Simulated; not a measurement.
# BH₄NOSi: one molecule under many settings, part 2 of 2

Gaussian basis; the settings change from run to run. Earlier steps stand in the parts before.

### Step 7. B3LYP/x2c-TZVPPall

This run has coordinates scaled by 1.25, D4 dispersion.

The input, in.yaml:

```yaml
crystal:
  periodic: [false, false, false]
  atoms:
    - {symbol: N, position_ang: [-0.700460, 1.979566, -0.548936]}
    - {symbol: B, position_ang: [-0.117983, 0.429617, -0.048337]}
    - {symbol: O, position_ang: [0.510195, -0.134998, 1.441822]}
    - {symbol: Si, position_ang: [0.548309, -1.831055, 0.105548]}
    - {symbol: H, position_ang: [-1.129300, 2.202582, -1.705740]}
    - {symbol: H, position_ang: [-0.725024, 2.971768, 0.225633]}
    - {symbol: H, position_ang: [2.262835, -2.462617, -0.214530]}
    - {symbol: H, position_ang: [-0.533445, -3.226241, 0.674915]}
basis:
  gaussian: {orbitals: x2c-TZVPPall}
hamiltonian: {xc: {name: B3LYP}, dispersion: d4}
output: {forces: true}
```

Launch:

```sh
$ dft run in.yaml --threads 2 --pin off --events-out ev --progress --plain --max-ram 4352MiB
```

Log:

```text
Functional definition: B3LYP
  name "B3LYP"
  cite "Stephens, Devlin, Chabalowski & Frisch, J. Phys. Chem. 98, 11623 (1994) doi:10.1021/j100096a001"
  cite "Becke, Phys. Rev. A 38, 3098 (1988) doi:10.1103/PhysRevA.38.3098"
  cite "Lee, Yang & Parr, Phys. Rev. B 37, 785 (1988) doi:10.1103/PhysRevB.37.785"
  cite "Vosko, Wilk & Nusair, Can. J. Phys. 58, 1200 (1980) doi:10.1139/p80-159"
  parameter a0 = 0.2
  parameter ax = 0.72
  parameter ac = 0.81
  exchange = (1 - a0 - ax)*slater_x + ax*b88_x + a0*exact_x
  correlation = (1 - ac)*vwn_rpa_c + ac*lyp_c
1014 factors; their error is unknown
mean field evaluation 1: about -12157.7943 eV, gradient 8.3e1 eV
mean field evaluation 2: about -11981.6890 eV, gradient 2.2e2 eV
mean field evaluation 4: about -12166.1315 eV, gradient 5.2e1 eV
mean field evaluation 8: about -12171.6920 eV, gradient 4.8e-1 eV
mean field evaluation 16: about -12171.7014 eV, gradient 5.8e-3 eV
mean field -12171.70140676 eV, -447.3017764229 hartree, gradient 4.9e-5 eV, S^2 0.000000; 0 other end points of the search recorded, 0 dependent functions left out
the calculation of the forces begins
reference -12171.70167990 eV, -447.3017864607 hartree; 19, 19 occupied and 172, 172 virtual orbitals, 1014 factors
Total energy: -12171.94587994 eV, -447.3107606465 hartree
Relativity: scalar
Atom 0 at    -0.700460     1.979566    -0.548936 Å, force     0.148850    -0.494941     0.042902 eV/Å
Atom 1 at    -0.117983     0.429617    -0.048337 Å, force     0.752862     0.975093     3.203780 eV/Å
Atom 2 at     0.510195    -0.134998     1.441822 Å, force    -1.949583    -0.298661    -6.385556 eV/Å
Atom 3 at     0.548309    -1.831055     0.105548 Å, force    -0.038210     1.942129     1.547121 eV/Å
Atom 4 at    -1.129300     2.202582    -1.705740 Å, force     1.897397    -1.027789     5.082997 eV/Å
Atom 5 at    -0.725024     2.971768     0.225633 Å, force     0.136176    -4.323353    -3.283466 eV/Å
Atom 6 at     2.262835    -2.462617    -0.214530 Å, force    -2.669939     1.014009     0.594677 eV/Å
Atom 7 at    -0.533445    -3.226241     0.674915 Å, force     1.722447     2.213513    -0.802456 eV/Å
Dipole moment:    -0.196669     0.088533    -0.542305 e Å
```

Wall time 2.8 s (2 threads of Arm Neoverse V2, shared host).

Largest force 6.683 eV/Å, dipole 2.80 D.

### Step 8. rPW86-PBE/6-31G

This run has multiplicity 3, restricted open-shell orbitals, coordinates scaled by 1.05, high accuracy.

The input, in.yaml:

```yaml
crystal:
  periodic: [false, false, false]
  atoms:
    - {symbol: N, position_ang: [-0.588386, 1.662836, -0.461106]}
    - {symbol: B, position_ang: [-0.099106, 0.360878, -0.040603]}
    - {symbol: O, position_ang: [0.428564, -0.113398, 1.211130]}
    - {symbol: Si, position_ang: [0.460580, -1.538086, 0.088660]}
    - {symbol: H, position_ang: [-0.948612, 1.850169, -1.432821]}
    - {symbol: H, position_ang: [-0.609020, 2.496285, 0.189532]}
    - {symbol: H, position_ang: [1.900781, -2.068598, -0.180205]}
    - {symbol: H, position_ang: [-0.448094, -2.710042, 0.566928]}
basis:
  gaussian: {orbitals: 6-31G}
magnetization: {spin_polarized: false, initial_magnetization: 2}
hamiltonian: {xc: {name: rPW86-PBE}}
accuracy: high
output: {forces: true}
```

Same command.

Log:

```text
Functional definition: rPW86-PBE
  name "rPW86-PBE"
  cite "Murray, Lee & Langreth, J. Chem. Theory Comput. 5, 2754 (2009) doi:10.1021/ct900365q"
  cite "Perdew, Burke & Ernzerhof, Phys. Rev. Lett. 77, 3865 (1996) doi:10.1103/PhysRevLett.77.3865"
  parent pbe
  exchange = rpw86_x
  correlation = pbe_c
1192 factors; integrals over basis functions are off by at most 4.0e-9 eV
mean field evaluation 1: about -12154.4610 eV, gradient 7.4e1 eV
mean field evaluation 2: about -12154.4423 eV, gradient 7.4e1 eV
mean field evaluation 4: about -12165.0181 eV, gradient 2.6e1 eV
mean field evaluation 8: about -12167.5302 eV, gradient 5.8e0 eV
mean field evaluation 16: about -12167.6143 eV, gradient 5.6e-3 eV
mean field evaluation 32: about -11996.4254 eV, gradient 1.5e2 eV
mean field evaluation 64: about -12133.8927 eV, gradient 3.9e1 eV
mean field evaluation 96: about -12167.1812 eV, gradient 9.5e0 eV
mean field -12167.61433527 eV, -447.1515793158 hartree, gradient 5.5e-8 eV, S^2 2.000000; 7 other end points of the search recorded, 0 dependent functions left out
the calculation of the forces begins
reference -12167.61434788 eV, -447.1515797794 hartree; 20, 18 occupied and 28, 30 virtual orbitals, 1192 factors
Total energy: -12167.61434788 eV, -447.1515797794 hartree
Atom 0 at    -0.588386     1.662836    -0.461106 Å, force     0.175107    -0.652777    -0.010041 eV/Å
Atom 1 at    -0.099106     0.360878    -0.040603 Å, force    -1.257956     5.688491     0.928976 eV/Å
Atom 2 at     0.428564    -0.113398     1.211130 Å, force    -0.626712     1.379003    -0.786387 eV/Å
Atom 3 at     0.460580    -1.538086     0.088660 Å, force     1.326686    -6.629422    -1.520731 eV/Å
Atom 4 at    -0.948612     1.850169    -1.432821 Å, force     0.513305    -0.282504     1.371337 eV/Å
Atom 5 at    -0.609020     2.496285     0.189532 Å, force     0.027401    -0.955456    -0.734136 eV/Å
Atom 6 at     1.900781    -2.068598    -0.180205 Å, force    -0.403013     0.637818     0.478587 eV/Å
Atom 7 at    -0.448094    -2.710042     0.566928 Å, force     0.245183     0.814847     0.272395 eV/Å
Dipole moment:    -0.280111     0.652801    -0.320206 e Å
```

Wall time 14 s (2 threads of Arm Neoverse V2, shared host).

Largest force 6.930 eV/Å, dipole 3.74 D.

### Step 9. CCSD(T)/6-31++G**

Options: unrestricted orbitals, correlated electrons set to outside_noble_gas, high accuracy, the search for lower states set to off.

The input, in.yaml:

```yaml
crystal:
  periodic: [false, false, false]
  atoms:
    - {symbol: N, position_ang: [-0.560368, 1.583653, -0.439149]}
    - {symbol: B, position_ang: [-0.094387, 0.343694, -0.038669]}
    - {symbol: O, position_ang: [0.408156, -0.107998, 1.153457]}
    - {symbol: Si, position_ang: [0.438647, -1.464844, 0.084438]}
    - {symbol: H, position_ang: [-0.903440, 1.762066, -1.364592]}
    - {symbol: H, position_ang: [-0.580019, 2.377415, 0.180507]}
    - {symbol: H, position_ang: [1.810268, -1.970094, -0.171624]}
    - {symbol: H, position_ang: [-0.426756, -2.580993, 0.539932]}
basis:
  gaussian: {orbitals: "6-31++G**"}
magnetization: {spin_polarized: true, initial_magnetization: 0}
hamiltonian: {xc: {name: HF}}
correlation: {method: ccsd_t, electrons: outside_noble_gas}
accuracy: high
scf: {lower_state_search: off}
```

Launched as before.

Log:

```text
Functional definition: HF
  name "HF"
  cite "Fock, Z. Phys. 61, 126 (1930) doi:10.1007/BF01340294"
  parent pbe
  exchange = exact_x
  correlation = 0
these checks for a lower state are left out or cut short: stability, starts, cluster_reference, orbital_swaps, neighbouring_geometries, increment
2145 factors; integrals over basis functions are off by at most 3.8e-9 eV
mean field evaluation 1: about -12112.3251 eV, gradient 3.5e1 eV
mean field evaluation 2: about -12112.3816 eV, gradient 3.5e1 eV
mean field evaluation 4: about -12117.5926 eV, gradient 3.3e0 eV
mean field evaluation 8: about -12117.6666 eV, gradient 4.8e-4 eV
mean field -12117.66661349 eV, -445.3160343965 hartree, gradient 2.4e-8 eV, S^2 0.000000; 0 other end points of the search recorded, 0 dependent functions left out
8 core orbitals not correlated: weight in the atoms' cores, before any rotation towards them, 1.000 or more for the frozen orbitals, at most 0.000 for the correlated occupied ones
reference -12117.66661349 eV, -445.3160343965 hartree; 11, 11 occupied and 85, 85 virtual orbitals, 2145 factors
second order -14.45761687 eV of doubles, -0.00000000 eV of singles
cycle   1  -14.72177885 eV  change   -2.6e-1 eV  update   1.1e-1
cycle   2  -15.13031734 eV  change   -4.1e-1 eV  update   3.3e-2
cycle   3  -15.25760308 eV  change   -1.3e-1 eV  update   1.8e-2
cycle   4  -15.25665306 eV  change    9.5e-4 eV  update   4.4e-3
cycle   5  -15.25383946 eV  change    2.8e-3 eV  update   2.0e-3
cycle   6  -15.25409548 eV  change   -2.6e-4 eV  update   6.8e-4
cycle   7  -15.25393805 eV  change    1.6e-4 eV  update   2.8e-4
cycle   8  -15.25389037 eV  change    4.8e-5 eV  update   1.0e-4
cycle   9  -15.25393072 eV  change   -4.0e-5 eV  update   4.4e-5
cycle  10  -15.25393123 eV  change   -5.2e-7 eV  update   1.6e-5
cycle  11  -15.25392780 eV  change    3.4e-6 eV  update   5.4e-6
cycle  12  -15.25393249 eV  change   -4.7e-6 eV  update   2.1e-6
cycle  13  -15.25393307 eV  change   -5.8e-7 eV  update   6.8e-7
cycle  14  -15.25393399 eV  change   -9.2e-7 eV  update   2.7e-7
cycle  15  -15.25393418 eV  change   -2.0e-7 eV  update   9.9e-8
cycle  16  -15.25393423 eV  change   -4.9e-8 eV  update   4.5e-8
cycle  17  -15.25393423 eV  change    3.3e-9 eV  update   2.8e-8
cycle  18  -15.25393414 eV  change    8.6e-8 eV  update   1.0e-7
cycle  19  -15.25393416 eV  change   -1.7e-8 eV  update   2.5e-8
cycle  20  -15.25393416 eV  change   -2.2e-9 eV  update   7.3e-9
cycle  21  -15.25393416 eV  change  -2.2e-10 eV  update   3.0e-9
cycle  22  -15.25393416 eV  change   -1.2e-9 eV  update  9.3e-10
perturbative correction -0.48540706 eV, -0.0178383803 hartree
Total energy: -12133.40595471 eV, -445.8944445177 hartree
Checks for a lower state left out: stability, starts, cluster_reference, orbital_swaps, neighbouring_geometries, increment
```

Wall time 43 s (2 threads of Arm Neoverse V2, shared host); peak memory 1.6 GiB.

⟨S²⟩ 0.000, T1 0.016.

### Step 10. PBE0-DH/cc-pVTZ-DK

Options: unrestricted orbitals, finite nuclei.

in.yaml: that of step 9 with these lines changed.

```diff
@@ -12,7 +12,4 @@
 basis:
-  gaussian: {orbitals: "6-31++G**"}
+  gaussian: {orbitals: cc-pVTZ-DK, nuclear_model: gaussian}
 magnetization: {spin_polarized: true, initial_magnetization: 0}
-hamiltonian: {xc: {name: HF}}
-correlation: {method: ccsd_t, electrons: outside_noble_gas}
-accuracy: high
-scf: {lower_state_search: off}
+hamiltonian: {xc: {name: PBE0-DH}}
```

Same command.

Log:

```text
Functional definition: PBE0-DH
  name "PBE0-DH"
  cite "Brémond & Adamo, J. Chem. Phys. 135, 024106 (2011) doi:10.1063/1.3604569"
  cite "Perdew, Burke & Ernzerhof, Phys. Rev. Lett. 77, 3865 (1996) doi:10.1103/PhysRevLett.77.3865"
  parameter a = 1/2
  parameter c = 1/8
  exchange = (1 - a)*pbe_x + a*exact_x
  correlation = (1 - c)*pbe_c + c*(mp2_os + mp2_ss)
1046 factors; integrals over basis functions are off by at most 1.1e-3 eV
mean field evaluation 1: about -12160.5522 eV, gradient 4.2e1 eV
mean field evaluation 2: about -12160.7135 eV, gradient 4.2e1 eV
mean field evaluation 4: about -12166.8658 eV, gradient 7.1e0 eV
mean field evaluation 8: about -12167.0497 eV, gradient 3.6e-1 eV
mean field evaluation 16: about -12167.0503 eV, gradient 5.6e-5 eV
mean field -12167.05033883 eV, -447.1308528289 hartree, gradient 2.2e-6 eV, S^2 0.000000; 0 other end points of the search recorded, 0 dependent functions left out
8 core orbitals not correlated: weight in the atoms' cores, before any rotation towards them, 1.000 or more for the frozen orbitals, at most 0.000 for the correlated occupied ones
reference -12167.05035856 eV, -447.1308535542 hartree; 11, 11 occupied and 161, 161 virtual orbitals, 1046 factors
second order -22.20273001 eV of doubles, -0.00000000 eV of singles
Total energy: -12169.82569981 eV, -447.2328454640 hartree
Relativity: scalar
```

Run time: 4.8 s. Hardware: 2 threads of Arm Neoverse V2, shared host.

⟨S²⟩ 0.000.

### Step 11. The runs in one table

| level | charge | multiplicity | geometry | functions | energy (eV) | time |
| --- | --- | --- | --- | --- | --- | --- |
| rPW86-PBE/6-31G* | 0 | 1 | relaxed | 72 | -12173.688 | 2 s |
| r2SCANh/aug-cc-pVTZ | 0 | 1 | shaken | 280 | -12156.440 | 10 s |
| r2SCANh/def2-TZVPP | 0 | 1 | scaled | 191 | -12156.101 | 3.3 s |
| BHLYP/def2-TZVPP | -1 | 2 | scaled | 191 | -12149.582 | 5.5 s |
| PBE/cc-pVTZ-DK | 0 | 1 | relaxed | 180 | -12169.554 | 1.5 s |
| B3LYP/x2c-TZVPPall | 0 | 1 | scaled | 191 | -12171.946 | 2.8 s |
| rPW86-PBE/6-31G | 0 | 3 | scaled | 48 | -12167.614 | 14 s |
| CCSD(T)/6-31++G** | 0 | 1 | relaxed | 104 | -12133.406 | 43 s |
| PBE0-DH/cc-pVTZ-DK | 0 | 1 | relaxed | 180 | -12169.826 | 4.8 s |

### Step 12. What came out

The summary covers parts 1 to 2.

| quantity | value |
| --- | --- |
| runs | 9 |
| quickest | PBE/cc-pVTZ-DK, 1.5 s |
| slowest | CCSD(T)/6-31++G**, 43 s |
| spread of total energies, same state and geometry | 40.3 eV |

What this shows: CCSD(T)/6-31++G** took 28 times as long as PBE/cc-pVTZ-DK. The jobs differ in tasks and options as well as level. The totals spread over 40 eV; they can't be compared across methods or bases. Some of these runs are scalar-relativistic and others not, which shifts the totals of all-electron atoms past neon by eV; core potentials, where a basis has them, take the core out of the total altogether. At the PBE0-D4/def2-TZVP geometry and in the same state, runs without warnings or point charges leave forces up to 1.38 eV/Å (rPW86-PBE/6-31G*), against 6.7 eV/Å where the atoms were moved.
